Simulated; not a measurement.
# TaNH₃ (doublet): PBE, r2SCAN, PBE0, B3LYP, wB97M-V, B2PLYP over vertical spin and charge gaps, def2-SVP, part 2 of 3


## Step 13: PBE0, charge 1, triplet

in.yaml

```yaml
crystal:
  periodic: [false, false, false]
  atoms:
    - {symbol: Ta, position_ang: [-0.201803, 0.001703, 0.000498]}
    - {symbol: N, position_ang: [2.077599, -0.017534, -0.005129]}
    - {symbol: H, position_ang: [2.444366, -0.968068, -0.001012]}
    - {symbol: H, position_ang: [2.458402, 0.457338, 0.811899]}
    - {symbol: H, position_ang: [2.454278, 0.448639, -0.829049]}
basis:
  gaussian: {orbitals: def2-SVP}
total_charge: 1
magnetization: {spin_polarized: true, initial_magnetization: 2}
hamiltonian: {xc: {name: PBE0}}
output: {orbitals: {seedname: orbitals}}
```

Command:

```bash
$ dft run in.yaml --threads 1 --pin off --events-out ev --progress --plain --max-ram 4096MiB --backend cpu
```

What it wrote, cut to the lines that bear on the results:

```text
Functional definition: PBE0
  name "PBE0"
  cite "Adamo & Barone, J. Chem. Phys. 110, 6158 (1999) doi:10.1063/1.478522"
  cite "Perdew, Burke & Ernzerhof, Phys. Rev. Lett. 77, 3865 (1996) doi:10.1103/PhysRevLett.77.3865"
  parent pbe
[...]
676 factors; their error is unknown
[...]
mean field -3076.90953404 eV, -113.0743397719 hartree, gradient 6.4e-6 eV, S^2 2.724400; 8 other end points of the search recorded, 0 dependent functions left out
reference -3076.90956304 eV, -113.0743408375 hartree; 12, 10 occupied and 49, 51 virtual orbitals, 676 factors
Total energy: -3076.90956304 eV, -113.0743408375 hartree
```

Run time: 53 s. Hardware: 1 thread of AMD EPYC 7R13, shared host.

From the report: ⟨S²⟩ of the determinant 2.724 (pure triplet: 2.00). The determinant is far from a pure spin state, so its energy mixes those of several spin states (harmless only where they are near-degenerate, as at dissociation).

From charge 0, doublet: +5.478 eV.

## Step 14: B3LYP, charge 0, doublet

in.yaml, as its differences from that of step 13:

```diff
@@ -10,5 +10,3 @@
   gaussian: {orbitals: def2-SVP}
-total_charge: 1
-magnetization: {spin_polarized: true, initial_magnetization: 2}
-hamiltonian: {xc: {name: PBE0}}
-output: {orbitals: {seedname: orbitals}}
+magnetization: {spin_polarized: true, initial_magnetization: 1}
+hamiltonian: {xc: {name: B3LYP}}
```

Launched as before.

What it wrote, cut to the lines that bear on the results:

```text
Functional definition: B3LYP
  name "B3LYP"
  cite "Stephens, Devlin, Chabalowski & Frisch, J. Phys. Chem. 98, 11623 (1994) doi:10.1021/j100096a001"
  cite "Becke, Phys. Rev. A 38, 3098 (1988) doi:10.1103/PhysRevA.38.3098"
  cite "Lee, Yang & Parr, Phys. Rev. B 37, 785 (1988) doi:10.1103/PhysRevB.37.785"
  cite "Vosko, Wilk & Nusair, Can. J. Phys. 58, 1200 (1980) doi:10.1139/p80-159"
[...]
676 factors; their error is unknown
[...]
mean field -3085.23768702 eV, -113.3803937488 hartree, gradient 1.6e-6 eV, S^2 1.862681; 14 other end points of the search recorded, 0 dependent functions left out
reference -3085.23789332 eV, -113.3804013302 hartree; 12, 11 occupied and 49, 50 virtual orbitals, 676 factors
Total energy: -3085.23789332 eV, -113.3804013302 hartree
```

It took 59 s on 1 thread of AMD EPYC 7R13, shared host.

From the report: ⟨S²⟩ of the determinant 1.863 (pure doublet: 0.75). The determinant is far from a pure spin state, so its energy mixes those of several spin states (harmless only where they are near-degenerate, as at dissociation).

## Step 15: B3LYP, charge 0, quartet

in.yaml, as its differences from that of step 14:

```diff
@@ -10,3 +10,3 @@
   gaussian: {orbitals: def2-SVP}
-magnetization: {spin_polarized: true, initial_magnetization: 1}
+magnetization: {spin_polarized: true, initial_magnetization: 3}
 hamiltonian: {xc: {name: B3LYP}}
```

Same command.

What it wrote, cut to the lines that bear on the results:

```text
Functional definition: B3LYP
  name "B3LYP"
  cite "Stephens, Devlin, Chabalowski & Frisch, J. Phys. Chem. 98, 11623 (1994) doi:10.1021/j100096a001"
  cite "Becke, Phys. Rev. A 38, 3098 (1988) doi:10.1103/PhysRevA.38.3098"
  cite "Lee, Yang & Parr, Phys. Rev. B 37, 785 (1988) doi:10.1103/PhysRevB.37.785"
  cite "Vosko, Wilk & Nusair, Can. J. Phys. 58, 1200 (1980) doi:10.1139/p80-159"
[...]
676 factors; their error is unknown
[...]
mean field -3085.77616780 eV, -113.4001825525 hartree, gradient 3.0e-6 eV, S^2 3.759691; 11 other end points of the search recorded, 0 dependent functions left out
reference -3085.77637459 eV, -113.4001901518 hartree; 13, 10 occupied and 48, 51 virtual orbitals, 676 factors
Total energy: -3085.77637459 eV, -113.4001901518 hartree
```

Run time: 28 s. Hardware: 1 thread of AMD EPYC 7R13, shared host.

From the report: ⟨S²⟩ of the determinant 3.760 (pure quartet: 3.75).

From charge 0, doublet: -0.538 eV.

## Step 16: B3LYP, charge 1, singlet

in.yaml, as its differences from that of step 15:

```diff
@@ -10,3 +10,4 @@
   gaussian: {orbitals: def2-SVP}
-magnetization: {spin_polarized: true, initial_magnetization: 3}
+total_charge: 1
+magnetization: {spin_polarized: true, initial_magnetization: 0}
 hamiltonian: {xc: {name: B3LYP}}
```

Launched as before.

What it wrote, cut to the lines that bear on the results:

```text
Functional definition: B3LYP
  name "B3LYP"
  cite "Stephens, Devlin, Chabalowski & Frisch, J. Phys. Chem. 98, 11623 (1994) doi:10.1021/j100096a001"
  cite "Becke, Phys. Rev. A 38, 3098 (1988) doi:10.1103/PhysRevA.38.3098"
  cite "Lee, Yang & Parr, Phys. Rev. B 37, 785 (1988) doi:10.1103/PhysRevB.37.785"
  cite "Vosko, Wilk & Nusair, Can. J. Phys. 58, 1200 (1980) doi:10.1139/p80-159"
[...]
676 factors; their error is unknown
[...]
mean field -3079.41102307 eV, -113.1662677979 hartree, gradient 3.0e-6 eV, S^2 1.608424; 16 other end points of the search recorded, 0 dependent functions left out
reference -3079.41122828 eV, -113.1662753394 hartree; 11, 11 occupied and 50, 50 virtual orbitals, 676 factors
Total energy: -3079.41122828 eV, -113.1662753394 hartree
```

Run time: 75 s. Hardware: 1 thread of AMD EPYC 7R13, shared host.

From the report: ⟨S²⟩ of the determinant 1.608 (pure singlet: 0.00). The determinant is far from a pure spin state, so its energy mixes those of several spin states (harmless only where they are near-degenerate, as at dissociation).

From charge 0, doublet: +5.827 eV.

## Step 17: B3LYP, charge 1, triplet

in.yaml, as its differences from that of step 16:

```diff
@@ -11,3 +11,3 @@
 total_charge: 1
-magnetization: {spin_polarized: true, initial_magnetization: 0}
+magnetization: {spin_polarized: true, initial_magnetization: 2}
 hamiltonian: {xc: {name: B3LYP}}
```

Launched as before.

What it wrote, cut to the lines that bear on the results:

```text
Functional definition: B3LYP
  name "B3LYP"
  cite "Stephens, Devlin, Chabalowski & Frisch, J. Phys. Chem. 98, 11623 (1994) doi:10.1021/j100096a001"
  cite "Becke, Phys. Rev. A 38, 3098 (1988) doi:10.1103/PhysRevA.38.3098"
  cite "Lee, Yang & Parr, Phys. Rev. B 37, 785 (1988) doi:10.1103/PhysRevB.37.785"
  cite "Vosko, Wilk & Nusair, Can. J. Phys. 58, 1200 (1980) doi:10.1139/p80-159"
[...]
676 factors; their error is unknown
[...]
mean field -3079.65062320 eV, -113.1750729404 hartree, gradient 1.0e-6 eV, S^2 2.460139; 20 other end points of the search recorded, 0 dependent functions left out
reference -3079.65082872 eV, -113.1750804931 hartree; 12, 10 occupied and 49, 51 virtual orbitals, 676 factors
Total energy: -3079.65082872 eV, -113.1750804931 hartree
```

It took 78 s on 1 thread of AMD EPYC 7R13, shared host.

From the report: ⟨S²⟩ of the determinant 2.460 (pure triplet: 2.00).

From charge 0, doublet: +5.587 eV.

## Step 18: wB97M-V, charge 0, doublet

in.yaml, as its differences from that of step 17:

```diff
@@ -10,4 +10,4 @@
   gaussian: {orbitals: def2-SVP}
-total_charge: 1
-magnetization: {spin_polarized: true, initial_magnetization: 2}
-hamiltonian: {xc: {name: B3LYP}}
+magnetization: {spin_polarized: true, initial_magnetization: 1}
+hamiltonian: {xc: {name: wB97M-V}}
+output: {forces: true, orbitals: {seedname: orbitals}}
```

Same command.

What it wrote:

```text
Functional definition: wB97M-V
  name "wB97M-V"
  cite "Mardirossian & Head-Gordon, J. Chem. Phys. 144, 214110 (2016) doi:10.1063/1.4952647"
  cite "Becke, J. Chem. Phys. 107, 8554 (1997) doi:10.1063/1.475007"
  cite "Vydrov & Van Voorhis, J. Chem. Phys. 133, 244103 (2010) doi:10.1063/1.3521275"
  # Of w^i u^j: cxij and so on, Table III.
  parameter omega = 0.3/bohr
  parameter cx = 0.15
  parameter cx01 = 1.007
  parameter cx10 = 0.259
  parameter css00 = 0.443
  parameter css04 = -1.437
  parameter css10 = -4.535
  parameter css20 = -3.390
  parameter css43 = 4.278
  parameter cos00 = 1.000
  parameter cos10 = 1.358
  parameter cos20 = 2.924
  parameter cos21 = -8.812
  parameter cos60 = -1.390
  parameter cos61 = 9.142
  parameter b = 6.0
  parameter c = 0.01
  gx(w, u) = 1 - cx + cx01*u + cx10*w
  gss(w, u) = css00 + css04*u^4 + css10*w + css20*w^2 + css43*w^4*u^3
  gos(w, u) = cos00 + cos10*w + (cos20 + cos21*u)*w^2 + (cos60 + cos61*u)*w^6
  exchange = spin_sum(e_x_unif_sr(omega)*gx(b97_w, b97_u_x)) + cx*exact_x_sr(omega) + exact_x_lr(omega)
  correlation = spin_sum(e_c_pw_mod_same_spin*gss(b97_w, b97_u_same))
      + integral(e_c_pw_mod_opposite_spin*gos(b97_w_opposite, b97_u_opposite)) + vv10(b, c)
619 factors; integrals over basis functions are off by at most 9.9e-4 eV
170 factors; integrals over basis functions are off by at most 1.0e-4 eV
mean field evaluation 1: about -3078.3332 eV, gradient 2.3e1 eV
mean field evaluation 2: about -3078.9904 eV, gradient 2.1e1 eV
mean field evaluation 4: about -3080.6800 eV, gradient 6.9e-1 eV
mean field evaluation 8: about -3080.7666 eV, gradient 3.6e-1 eV
mean field evaluation 16: about -3081.1798 eV, gradient 4.0e-1 eV
mean field evaluation 32: about -3081.1825 eV, gradient 1.6e-2 eV
mean field evaluation 64: about -3081.2191 eV, gradient 1.4e-4 eV
mean field evaluation 96: about -3081.2165 eV, gradient 1.6e-1 eV
mean field evaluation 128: about -3081.2176 eV, gradient 3.4e-3 eV
mean field evaluation 160: about -3081.1698 eV, gradient 2.9e-1 eV
mean field -3081.21906435 eV, -113.2327120897 hartree, gradient 3.9e-9 eV, S^2 1.806315; 11 other end points of the search recorded, 0 dependent functions left out
the calculation of the forces begins
reference -3081.21910800 eV, -113.2327136938 hartree; 12, 11 occupied and 49, 50 virtual orbitals, 619 factors
WARN: the results are in doubt because the forces break the atoms' symmetry
Total energy: -3081.21910800 eV, -113.2327136938 hartree
Atom 0 at    -0.201803     0.001703     0.000498 Å, force    -0.264792     0.001927     0.000124 eV/Å
Atom 1 at     2.077599    -0.017534    -0.005129 Å, force    -0.209005     0.015744     0.024389 eV/Å
Atom 2 at     2.444366    -0.968068    -0.001012 Å, force     0.159172    -0.225875    -0.003446 eV/Å
Atom 3 at     2.458402     0.457338     0.811899 Å, force     0.153147     0.102047     0.176440 eV/Å
Atom 4 at     2.454278     0.448639    -0.829049 Å, force     0.161478     0.106156    -0.197508 eV/Å
Dipole moment:     1.024042    -0.007571    -0.000708 e Å
In doubt: the forces break the atoms' symmetry
```

Wall time 8 min (1 thread of AMD EPYC 7R13, shared host); peak memory 0.37 GiB.

From the report: ⟨S²⟩ of the determinant 1.806 (pure doublet: 0.75). The determinant is far from a pure spin state, so its energy mixes those of several spin states (harmless only where they are near-degenerate, as at dissociation). Mind the lines of doubt at the end of the log.

## Step 19: wB97M-V, charge 0, quartet

in.yaml, as its differences from that of step 18:

```diff
@@ -10,4 +10,4 @@
   gaussian: {orbitals: def2-SVP}
-magnetization: {spin_polarized: true, initial_magnetization: 1}
+magnetization: {spin_polarized: true, initial_magnetization: 3}
 hamiltonian: {xc: {name: wB97M-V}}
-output: {forces: true, orbitals: {seedname: orbitals}}
+output: {orbitals: {seedname: orbitals}}
```

Launched as before.

What it wrote, cut to the lines that bear on the results:

```text
Functional definition: wB97M-V
  name "wB97M-V"
  cite "Mardirossian & Head-Gordon, J. Chem. Phys. 144, 214110 (2016) doi:10.1063/1.4952647"
  cite "Becke, J. Chem. Phys. 107, 8554 (1997) doi:10.1063/1.475007"
  cite "Vydrov & Van Voorhis, J. Chem. Phys. 133, 244103 (2010) doi:10.1063/1.3521275"
  # Of w^i u^j: cxij and so on, Table III.
[...]
  gx(w, u) = 1 - cx + cx01*u + cx10*w
[...]
      + integral(e_c_pw_mod_opposite_spin*gos(b97_w_opposite, b97_u_opposite)) + vv10(b, c)
650 factors; their error is unknown
170 factors; integrals over basis functions are off by at most 1.0e-4 eV
[...]
mean field -3081.89535177 eV, -113.2575651938 hartree, gradient 9.6e-6 eV, S^2 3.764722; 4 other end points of the search recorded, 0 dependent functions left out
reference -3081.89539527 eV, -113.2575667923 hartree; 13, 10 occupied and 48, 51 virtual orbitals, 650 factors
Total energy: -3081.89539527 eV, -113.2575667923 hartree
```

It took 1.9 min on 1 thread of AMD EPYC 7R13, shared host; peak memory 0.37 GiB.

From the report: ⟨S²⟩ of the determinant 3.765 (pure quartet: 3.75).

From charge 0, doublet: -0.676 eV.

## Step 20: wB97M-V, charge 1, singlet

in.yaml, as its differences from that of step 19:

```diff
@@ -10,4 +10,5 @@
   gaussian: {orbitals: def2-SVP}
-magnetization: {spin_polarized: true, initial_magnetization: 3}
+total_charge: 1
+magnetization: {spin_polarized: true, initial_magnetization: 0}
 hamiltonian: {xc: {name: wB97M-V}}
-output: {orbitals: {seedname: orbitals}}
+output: {forces: true, orbitals: {seedname: orbitals}}
```

The command is unchanged.

What it wrote:

```text
Functional definition: wB97M-V
  name "wB97M-V"
  cite "Mardirossian & Head-Gordon, J. Chem. Phys. 144, 214110 (2016) doi:10.1063/1.4952647"
  cite "Becke, J. Chem. Phys. 107, 8554 (1997) doi:10.1063/1.475007"
  cite "Vydrov & Van Voorhis, J. Chem. Phys. 133, 244103 (2010) doi:10.1063/1.3521275"
  # Of w^i u^j: cxij and so on, Table III.
  parameter omega = 0.3/bohr
  parameter cx = 0.15
  parameter cx01 = 1.007
  parameter cx10 = 0.259
  parameter css00 = 0.443
  parameter css04 = -1.437
  parameter css10 = -4.535
  parameter css20 = -3.390
  parameter css43 = 4.278
  parameter cos00 = 1.000
  parameter cos10 = 1.358
  parameter cos20 = 2.924
  parameter cos21 = -8.812
  parameter cos60 = -1.390
  parameter cos61 = 9.142
  parameter b = 6.0
  parameter c = 0.01
  gx(w, u) = 1 - cx + cx01*u + cx10*w
  gss(w, u) = css00 + css04*u^4 + css10*w + css20*w^2 + css43*w^4*u^3
  gos(w, u) = cos00 + cos10*w + (cos20 + cos21*u)*w^2 + (cos60 + cos61*u)*w^6
  exchange = spin_sum(e_x_unif_sr(omega)*gx(b97_w, b97_u_x)) + cx*exact_x_sr(omega) + exact_x_lr(omega)
  correlation = spin_sum(e_c_pw_mod_same_spin*gss(b97_w, b97_u_same))
      + integral(e_c_pw_mod_opposite_spin*gos(b97_w_opposite, b97_u_opposite)) + vv10(b, c)
619 factors; integrals over basis functions are off by at most 9.9e-4 eV
170 factors; integrals over basis functions are off by at most 1.0e-4 eV
mean field evaluation 1: about -3064.5435 eV, gradient 4.8e1 eV
mean field evaluation 2: about -3062.7914 eV, gradient 5.1e1 eV
mean field evaluation 4: about -3074.6136 eV, gradient 1.4e0 eV
mean field evaluation 8: about -3074.7604 eV, gradient 2.8e-1 eV
mean field evaluation 16: about -3074.7663 eV, gradient 2.7e-2 eV
mean field evaluation 32: about -3074.8877 eV, gradient 8.2e-1 eV
mean field evaluation 64: about -3075.6090 eV, gradient 2.1e-5 eV
mean field evaluation 96: about -3075.5295 eV, gradient 6.4e-3 eV
mean field evaluation 128: about -3075.6088 eV, gradient 2.6e-2 eV
mean field evaluation 160: about -3075.5948 eV, gradient 2.8e-1 eV
mean field evaluation 192: about -3075.5131 eV, gradient 7.6e-1 eV
mean field -3075.60898547 eV, -113.0265454935 hartree, gradient 3.2e-10 eV, S^2 1.608248; 13 other end points of the search recorded, 0 dependent functions left out
the calculation of the forces begins
reference -3075.60903105 eV, -113.0265471685 hartree; 11, 11 occupied and 50, 50 virtual orbitals, 619 factors
Total energy: -3075.60903105 eV, -113.0265471685 hartree
Atom 0 at    -0.201803     0.001703     0.000498 Å, force     0.342948     0.000677    -0.000866 eV/Å
Atom 1 at     2.077599    -0.017534    -0.005129 Å, force    -1.153498     0.015648     0.002816 eV/Å
Atom 2 at     2.444366    -0.968068    -0.001012 Å, force     0.276324    -0.253245     0.000648 eV/Å
Atom 3 at     2.458402     0.457338     0.811899 Å, force     0.267634     0.119560     0.206047 eV/Å
Atom 4 at     2.454278     0.448639    -0.829049 Å, force     0.266592     0.117361    -0.208645 eV/Å
Dipole moment:     0.776872    -0.004258    -0.001930 e Å
```

Wall time 3.3 min (1 thread of AMD EPYC 7R13, shared host); peak memory 0.36 GiB.

From the report: ⟨S²⟩ of the determinant 1.608 (pure singlet: 0.00). The determinant is far from a pure spin state, so its energy mixes those of several spin states (harmless only where they are near-degenerate, as at dissociation).

From charge 0, doublet: +5.610 eV.

## Step 21: wB97M-V, charge 1, triplet

in.yaml, as its differences from that of step 20:

```diff
@@ -11,4 +11,4 @@
 total_charge: 1
-magnetization: {spin_polarized: true, initial_magnetization: 0}
+magnetization: {spin_polarized: true, initial_magnetization: 2}
 hamiltonian: {xc: {name: wB97M-V}}
-output: {forces: true, orbitals: {seedname: orbitals}}
+output: {orbitals: {seedname: orbitals}}
```

The command is unchanged.

What it wrote, cut to the lines that bear on the results:

```text
Functional definition: wB97M-V
  name "wB97M-V"
  cite "Mardirossian & Head-Gordon, J. Chem. Phys. 144, 214110 (2016) doi:10.1063/1.4952647"
  cite "Becke, J. Chem. Phys. 107, 8554 (1997) doi:10.1063/1.475007"
  cite "Vydrov & Van Voorhis, J. Chem. Phys. 133, 244103 (2010) doi:10.1063/1.3521275"
  # Of w^i u^j: cxij and so on, Table III.
[...]
  gx(w, u) = 1 - cx + cx01*u + cx10*w
[...]
      + integral(e_c_pw_mod_opposite_spin*gos(b97_w_opposite, b97_u_opposite)) + vv10(b, c)
650 factors; their error is unknown
170 factors; integrals over basis functions are off by at most 1.0e-4 eV
[...]
mean field -3075.88127172 eV, -113.0365518286 hartree, gradient 7.7e-6 eV, S^2 2.328541; 14 other end points of the search recorded, 0 dependent functions left out
reference -3075.88131764 eV, -113.0365535159 hartree; 12, 10 occupied and 49, 51 virtual orbitals, 650 factors
Total energy: -3075.88131764 eV, -113.0365535159 hartree
```

Wall time 3.3 min (1 thread of AMD EPYC 7R13, shared host); peak memory 0.35 GiB.

From the report: ⟨S²⟩ of the determinant 2.329 (pure triplet: 2.00).

From charge 0, doublet: +5.338 eV.

## Step 22: B2PLYP, charge 0, doublet

in.yaml, as its differences from that of step 21:

```diff
@@ -10,5 +10,4 @@
   gaussian: {orbitals: def2-SVP}
-total_charge: 1
-magnetization: {spin_polarized: true, initial_magnetization: 2}
-hamiltonian: {xc: {name: wB97M-V}}
-output: {orbitals: {seedname: orbitals}}
+magnetization: {spin_polarized: true, initial_magnetization: 1}
+hamiltonian: {xc: {name: B2PLYP}}
+correlation: {electrons: outside_noble_gas}
```

Same command.

What it wrote, cut to the lines that bear on the results:

```text
Functional definition: B2PLYP
  name "B2PLYP"
  cite "Grimme, J. Chem. Phys. 124, 034108 (2006) doi:10.1063/1.2148954"
  cite "Becke, Phys. Rev. A 38, 3098 (1988) doi:10.1103/PhysRevA.38.3098"
  cite "Lee, Yang & Parr, Phys. Rev. B 37, 785 (1988) doi:10.1103/PhysRevB.37.785"
[...]
619 factors; integrals over basis functions are off by at most 9.9e-4 eV
[...]
mean field -3075.25161475 eV, -113.0134123616 hartree, gradient 1.9e-9 eV, S^2 1.887369; 14 other end points of the search recorded, 0 dependent functions left out
5 core orbitals not correlated: weight in the atoms' cores, before any rotation towards them, 0.998 or more for the frozen orbitals, at most 0.001 for the correlated occupied ones
reference -3075.25174410 eV, -113.0134171153 hartree; 7, 6 occupied and 49, 50 virtual orbitals, 619 factors
second order -8.62460937 eV of doubles, -0.00000000 eV of singles
Total energy: -3077.58038863 eV, -113.0989932234 hartree
```

Run time: 64 s. Hardware: 1 thread of AMD EPYC 7R13, shared host.

From the report: ⟨S²⟩ of the determinant 1.887 (pure doublet: 0.75). The determinant is far from a pure spin state, so its energy mixes those of several spin states (harmless only where they are near-degenerate, as at dissociation).

## Step 23: B2PLYP, charge 0, quartet

in.yaml, as its differences from that of step 22:

```diff
@@ -10,3 +10,3 @@
   gaussian: {orbitals: def2-SVP}
-magnetization: {spin_polarized: true, initial_magnetization: 1}
+magnetization: {spin_polarized: true, initial_magnetization: 3}
 hamiltonian: {xc: {name: B2PLYP}}
```

Same command.

What it wrote, cut to the lines that bear on the results:

```text
Functional definition: B2PLYP
  name "B2PLYP"
  cite "Grimme, J. Chem. Phys. 124, 034108 (2006) doi:10.1063/1.2148954"
  cite "Becke, Phys. Rev. A 38, 3098 (1988) doi:10.1103/PhysRevA.38.3098"
  cite "Lee, Yang & Parr, Phys. Rev. B 37, 785 (1988) doi:10.1103/PhysRevB.37.785"
[...]
619 factors; integrals over basis functions are off by at most 9.9e-4 eV
[...]
mean field -3075.91635026 eV, -113.0378409411 hartree, gradient 1.6e-10 eV, S^2 3.765505; 8 other end points of the search recorded, 0 dependent functions left out
5 core orbitals not correlated: weight in the atoms' cores, before any rotation towards them, 0.998 or more for the frozen orbitals, at most 0.001 for the correlated occupied ones
reference -3075.91647954 eV, -113.0378456920 hartree; 8, 5 occupied and 48, 51 virtual orbitals, 619 factors
second order -8.47786540 eV of doubles, -0.00000000 eV of singles
Total energy: -3078.20550320 eV, -113.1219657599 hartree
```

Run time: 86 s. Hardware: 1 thread of AMD EPYC 7R13, shared host.

From the report: ⟨S²⟩ of the determinant 3.766 (pure quartet: 3.75).

From charge 0, doublet: -0.625 eV.

(Part 2 of 3 ends here.)
